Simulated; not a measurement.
**MgTl: single points about a listed cell**

How do energy, forces, pressure and gap of MgTl change under moves of single atoms, further strains and shifts, distortions that keep the symmetry? Each case is one self-consistent run.

Method: DFT PBE, scalar-relativistic, plane waves, PAW.

1 further run of the same task is left out (set aside as unsound or not needed).

## Step 1: The starting structure

It takes space group Pm-3m (No. 221, cubic). Conventional cell: a = 3.635 Å, b = 3.635 Å, c = 3.635 Å, α = 90.00°, β = 90.00°, γ = 90.00°. Mg (site symmetry m-3m) has 8 Tl at 3.15 Å as nearest neighbours. Around Tl (site symmetry m-3m) lie 8 Mg at 3.15 Å.

Coordinates:

```cif
data_structure
_symmetry_space_group_name_H-M 'Pm-3m'
_symmetry_Int_Tables_number 221
_cell_length_a 3.6350
_cell_length_b 3.6350
_cell_length_c 3.6350
_cell_angle_alpha 90.000
_cell_angle_beta 90.000
_cell_angle_gamma 90.000
_cell_volume 48.03
loop_
_atom_site_label
_atom_site_type_symbol
_atom_site_symmetry_multiplicity
_atom_site_Wyckoff_symbol
_atom_site_fract_x
_atom_site_fract_y
_atom_site_fract_z
_atom_site_occupancy
Mg1 Mg 1 a 0.00000 0.00000 0.00000 1
Tl1 Tl 1 b 0.50000 0.50000 0.50000 1
```

The structure comes from the Crystallography Open Database.

## Step 2: A change within a subgroup

The change: strain xx, yy, zz, yz, xz, xy = -4.0, -4.0, -4.0, +4.0, +4.0, +4.0 %.

Contents of input.yaml:

```yaml
crystal:
  lattice:
    - [3.4904724, 0.1454, 0.1454]
    - [0.1454, 3.4904724, 0.1454]
    - [0.1454, 0.1454, 3.4904724]
  atoms:
    - { symbol: Mg, position: [0.0, 0.0, 0.0] }
    - { symbol: Tl, position: [0.5, 0.5, 0.5] }
basis:
  ecutwfc: 420
kpoints:
  mp_grid: { grid: [12, 12, 12] }
hamiltonian:
  xc: pbe
scf:
  occupations: { method: gaussian, width: 0.1 }
output:
  forces: true
  stress: true
  eigenvalues: true
```

Command:

```sh
dft run input.yaml --threads 1 --pin off --max-ram 1331MiB --backend cpu --events-out ev --progress --plain --runs-dir out
```

Output, cut to the lines that bear on the results:

```text
Warning: RAYON_NUM_THREADS=1 ignored (pool sized by the plan → 1); use --threads N
[...]
Pseudopotentials: kind: paw
Pseudopotential: Mg, paw, valence charge 10, recommended cutoff 420 eV (normal), Mg.paw
Pseudopotential: Tl, paw, valence charge 13, recommended cutoff 420 eV (normal), Tl.paw
Functional definition: PBE
[...]
Crystal: 2 atoms, lattice volume = 42.311 Å³
Basis set: ecut = 420 eV, 823 PW (Γ), exchange–correlation on 48×48×48 points (8 copies of the dense FFT grid, shifted against one another)
Bands: 16, of which v1, the nominal top of the filled ones, is band 12 counted from 1 (11 counted from 0)
Symmetry: 12 space group operations
Space group: R-3m (ITA 166), of the structure as read, at distance tolerance 3.5e-5 Å
k-points: 189 of 1728
[...]
SCF iter   1: F=—  HF=-13367.812037 eV  |F-HF|=—  |Δ(HF+E_count)|=         —  Δρ=2.07e-3  dr2=4.61e-3  ethr=1.77e-3  ⟨swp⟩=5.1  Hψ=14966  notcnv=0
[...]
SCF iter   6: F=-13367.809341 eV  HF=-13367.809341 eV  |F-HF|=3.40e-9  |Δ(HF+E_count)|=   7.63e-9  Δρ=6.83e-6  dr2=1.65e-8  ethr=4.35e-10  ⟨swp⟩=6.0  Hψ=12919  notcnv=0
[...]
SCF converged after 6 iterations
Free energy (F): -13367.809341 eV
[...]
E sigma→0 (E₀):  -13367.807705 eV
Entropy (-TS):   -0.003272 eV (-1.636 meV/atom)
Fermi energy:    11.066750 eV
[...]
--- Forces (eV/Å), atoms counted from 1 ---
  atom   1  Mg     0.00000000     0.00000000     0.00000000
  atom   2  Tl    -0.00000000    -0.00000000    -0.00000000
[...]
--- Stress (GPa, compression-positive) ---
        9.297684      -1.125600      -1.125600
       -1.125600       9.297684      -1.125600
       -1.125600      -1.125600       9.297684
  P = ⅓ Tr σ = 9.2977 GPa (92.977 kbar)
--- Band table (eV; the first three rows and the last of 189) ---
  k-point 0: bands = ["-65.5454", "-32.3023", "-32.2955", "-32.2955", "-1.1168", "-1.1168", "-0.6758", "-0.6758", "-0.5900", "0.5960", "13.4375", "13.4375", "14.2008", "15.6986", "16.6029", "16.6029"]
[...]
```

It took 3.8 s on 1 thread of an x86-64 CPU, shared host; peak memory 0.49 GiB.

## Step 3: Variant: basis.precision f64, eigensolver.kind davidson

Changes to input.yaml since step 2:

```diff
@@ -10,2 +10,3 @@
   ecutwfc: 420
+  precision: f64
 kpoints:
@@ -16,5 +17,6 @@
   occupations: { method: gaussian, width: 0.1 }
+  eigensolver: { kind: davidson }
 output:
   forces: true
+  eigenvalues: true
   stress: true
-  eigenvalues: true
```

Command:

```sh
dft run input.yaml --threads 1 --pin off --max-ram 1331MiB --backend cpu --events-out ev --progress --plain --runs-dir out
```

Output, cut to the lines that bear on the results:

```text
Warning: RAYON_NUM_THREADS=1 ignored (pool sized by the plan → 1); use --threads N
[...]
[... 4 set-up lines as earlier in the session ...]
[...]
Crystal: 2 atoms, lattice volume = 42.311 Å³
Basis set: ecut = 420 eV, 823 PW (Γ), exchange–correlation on 48×48×48 points (8 copies of the dense FFT grid, shifted against one another)
Bands: 16, of which v1, the nominal top of the filled ones, is band 12 counted from 1 (11 counted from 0)
[... 2 set-up lines as earlier in the session ...]
k-points: 189 of 1728
[...]
SCF iter   1: F=—  HF=-13367.810816 eV  |F-HF|=—  |Δ(HF+E_count)|=         —  Δρ=1.96e-3  dr2=4.15e-3  ethr=1.77e-3  ⟨swp⟩=9.8  Hψ=14057  notcnv=0
[...]
the search or the solves at the SCF's close seem to have found levels that the self-consistency loop had missed (the run counts 2). By its estimate they hold under 1e-12 electrons; where the run keeps them, the occupations were computed again with them
[...]
SCF converged after 6 iterations
Free energy (F): -13367.809341 eV
[...]
E sigma→0 (E₀):  -13367.807705 eV
Entropy (-TS):   -0.003272 eV (-1.636 meV/atom)
Fermi energy:    11.066743 eV
[...]
--- Forces (eV/Å), atoms counted from 1 ---
  atom   1  Mg     0.00000000    -0.00000000     0.00000000
  atom   2  Tl    -0.00000000    -0.00000000     0.00000000
[...]
--- Stress (GPa, compression-positive) ---
        9.297696      -1.125600      -1.125600
       -1.125600       9.297696      -1.125600
       -1.125600      -1.125600       9.297696
  P = ⅓ Tr σ = 9.2977 GPa (92.977 kbar)
--- Band table (eV; the first three rows and the last of 189) ---
  k-point 0: bands = ["-65.5454", "-32.3023", "-32.2956", "-32.2956", "-1.1168", "-1.1168", "-0.6758", "-0.6758", "-0.5900", "0.5960", "13.4375", "13.4375", "14.2008", "15.6986", "16.6029", "16.6029"]
[...]
```

Wall time 5.5 s (1 thread of an x86-64 CPU, shared host); peak memory 0.45 GiB.

| run | ending | energy change | pressure (GPa) | gap (eV) | force (eV/Å) | cycles | time |
| --- | --- | --- | --- | --- | --- | --- | --- |
| step 2 | converged | 0 | 9.3 | 0.00 | 0.00 | 6 | 3.8 s |
| variant | converged | 0.0 meV/atom | 9.3 | 0.00 | 0.00 | 6 | 5.5 s |

Energy and cycle count are those of the reference, so the change (arithmetic precision and solver) left the result and the number of cycles as they were. Cost: 5.5 s against 3.8 s.

## Step 4: One atom moved

What differs from the listed cell: atom 2 (Tl) moved by 0.09 Å.

Contents of input.yaml:

```yaml
crystal:
  lattice:
    - [3.635, 0.0, 0.0]
    - [0.0, 3.635, 0.0]
    - [0.0, 0.0, 3.635]
  atoms:
    - { symbol: Mg, position: [0.0, 0.0, 0.0] }
    - { symbol: Tl, position: [0.5, 0.5247592847, 0.5] }
basis:
  ecutwfc: 420
kpoints:
  mp_grid: { grid: [10, 10, 10] }
hamiltonian:
  xc: pbe
scf:
  occupations: { method: gaussian, width: 0.1 }
output:
  forces: true
  stress: true
  eigenvalues: true
```

Command:

```sh
dft run input.yaml --threads 1 --pin off --max-ram 1331MiB --backend cpu --events-out ev --progress --plain --runs-dir out
```

Output, cut to the lines that bear on the results:

```text
Warning: RAYON_NUM_THREADS=1 ignored (pool sized by the plan → 1); use --threads N
[...]
[... 4 set-up lines as earlier in the session ...]
[...]
Crystal: 2 atoms, lattice volume = 48.030 Å³
Basis set: ecut = 420 eV, 925 PW (Γ), exchange–correlation on 50×50×50 points (8 copies of the dense FFT grid, shifted against one another)
Bands: 16, of which v1, the nominal top of the filled ones, is band 12 counted from 1 (11 counted from 0)
Symmetry: 8 space group operations
Space group: P4mm (ITA 99), of the structure as read, at distance tolerance 3.6e-5 Å
k-points: 126 of 1000 (time reversal used)
[...]
SCF iter   1: F=—  HF=-13368.020238 eV  |F-HF|=—  |Δ(HF+E_count)|=         —  Δρ=1.86e-3  dr2=4.28e-3  ethr=1.77e-3  ⟨swp⟩=5.2  Hψ=9942  notcnv=0
[...]
SCF iter   7: F=-13368.017809 eV  HF=-13368.017809 eV  |F-HF|=9.97e-10  |Δ(HF+E_count)|=   3.78e-8  Δρ=4.41e-6  dr2=6.22e-9  ethr=4.35e-10  ⟨swp⟩=5.6  Hψ=7320  notcnv=0
[...]
SCF converged after 7 iterations
Free energy (F): -13368.017809 eV
[...]
E sigma→0 (E₀):  -13368.015592 eV
Entropy (-TS):   -0.004434 eV (-2.217 meV/atom)
Fermi energy:    9.311106 eV
[...]
--- Forces (eV/Å), atoms counted from 1 ---
  atom   1  Mg     0.00000000     0.16229584     0.00000000
  atom   2  Tl     0.00000000    -0.16228208     0.00000000
[...]
--- Stress (GPa, compression-positive) ---
        1.798912       0.000000       0.000000
        0.000000       1.694920       0.000000
        0.000000       0.000000       1.798912
  P = ⅓ Tr σ = 1.7642 GPa (17.642 kbar)
--- Band table (eV; the first three rows and the last of 126) ---
  k-point 0: bands = ["-67.3516", "-34.1049", "-34.1047", "-34.1047", "-2.4850", "-2.4844", "-2.1354", "-2.1339", "-2.1339", "-0.2650", "11.7494", "11.7494", "11.7572", "12.7346", "14.5654", "14.5673"]
[...]
```

Wall time 5.5 s (1 thread of an x86-64 CPU, shared host); peak memory 0.48 GiB.

## Step 5: A further run, with the input changed

Changes to input.yaml since step 4:

```diff
@@ -16,5 +16,7 @@
   occupations: { method: gaussian, width: 0.1 }
+  mixing: { algorithm: broyden, beta: 1.0, ndim: 1, preconditioner: none }
+  max_iter: 80
 output:
   forces: true
+  eigenvalues: true
   stress: true
-  eigenvalues: true
```

Command:

```sh
dft run input.yaml --threads 1 --pin off --max-ram 1331MiB --backend cpu --events-out ev --progress --plain --runs-dir out
```

Output, cut to the lines that bear on the results:

```text
Warning: RAYON_NUM_THREADS=1 ignored (pool sized by the plan → 1); use --threads N
[...]
[... 4 set-up lines as earlier in the session ...]
[...]
Crystal: 2 atoms, lattice volume = 48.030 Å³
Basis set: ecut = 420 eV, 925 PW (Γ), exchange–correlation on 50×50×50 points (8 copies of the dense FFT grid, shifted against one another)
Bands: 16, of which v1, the nominal top of the filled ones, is band 12 counted from 1 (11 counted from 0)
[... 2 set-up lines as earlier in the session ...]
k-points: 126 of 1000 (time reversal used)
[...]
SCF converged after 7 iterations
Stability not checked: this state was not tested for a lower state beside it, because the mixer in use, unlike msr1, does not test its closes by its own steps (another_mixer; see scf.mixing.algorithm and scf.lower_state_search)
Free energy (F): -13368.017809 eV
[...]
E sigma→0 (E₀):  -13368.015592 eV
Entropy (-TS):   -0.004434 eV (-2.217 meV/atom)
Fermi energy:    9.311133 eV
[...]
--- Forces (eV/Å), atoms counted from 1 ---
  atom   1  Mg     0.00000000     0.16228694     0.00000000
  atom   2  Tl    -0.00000000    -0.16228891     0.00000000
[...]
--- Stress (GPa, compression-positive) ---
        1.798838       0.000000       0.000000
       -0.000000       1.694852       0.000000
        0.000000       0.000000       1.798838
  P = ⅓ Tr σ = 1.7642 GPa (17.642 kbar)
--- Band table (eV; the first three rows and the last of 126) ---
  k-point 0: bands = ["-67.3514", "-34.1046", "-34.1044", "-34.1044", "-2.4849", "-2.4842", "-2.1352", "-2.1338", "-2.1338", "-0.2650", "11.7495", "11.7495", "11.7572", "12.7346", "14.5654", "14.5673"]
[...]
```

Run time: 6.1 s. Hardware: 1 thread of an x86-64 CPU, shared host; peak memory 0.47 GiB.

## Step 6: Can this result be trusted?

This run ends as converged. Convergence says nothing about whether the input makes sense.

In the input, scf.mixing.algorithm is broyden; scf.mixing.beta is 1.0; scf.mixing.ndim is 1; scf.mixing.preconditioner is none. The risk: mixing too aggressive. No harm here: the energy lies within 1 meV an atom of the sound run's. 

To undo it: delete scf.mixing.algorithm, scf.mixing.beta, scf.mixing.ndim and scf.mixing.preconditioner (the default then holds).

| run | ending | energy change | pressure (GPa) | gap (eV) | force (eV/Å) | cycles | time |
| --- | --- | --- | --- | --- | --- | --- | --- |
| step 4 | converged | 0 | 1.8 | 0.00 | 0.16 | 7 | 5.5 s |
| altered | converged | 0.0 meV/atom | 1.8 | 0.00 | 0.16 | 7 | 6.1 s |

Energy and cycle count are those of the reference, so the change (mixing) left the result and the number of cycles as they were.

(Part 1 of 2 ends here.)
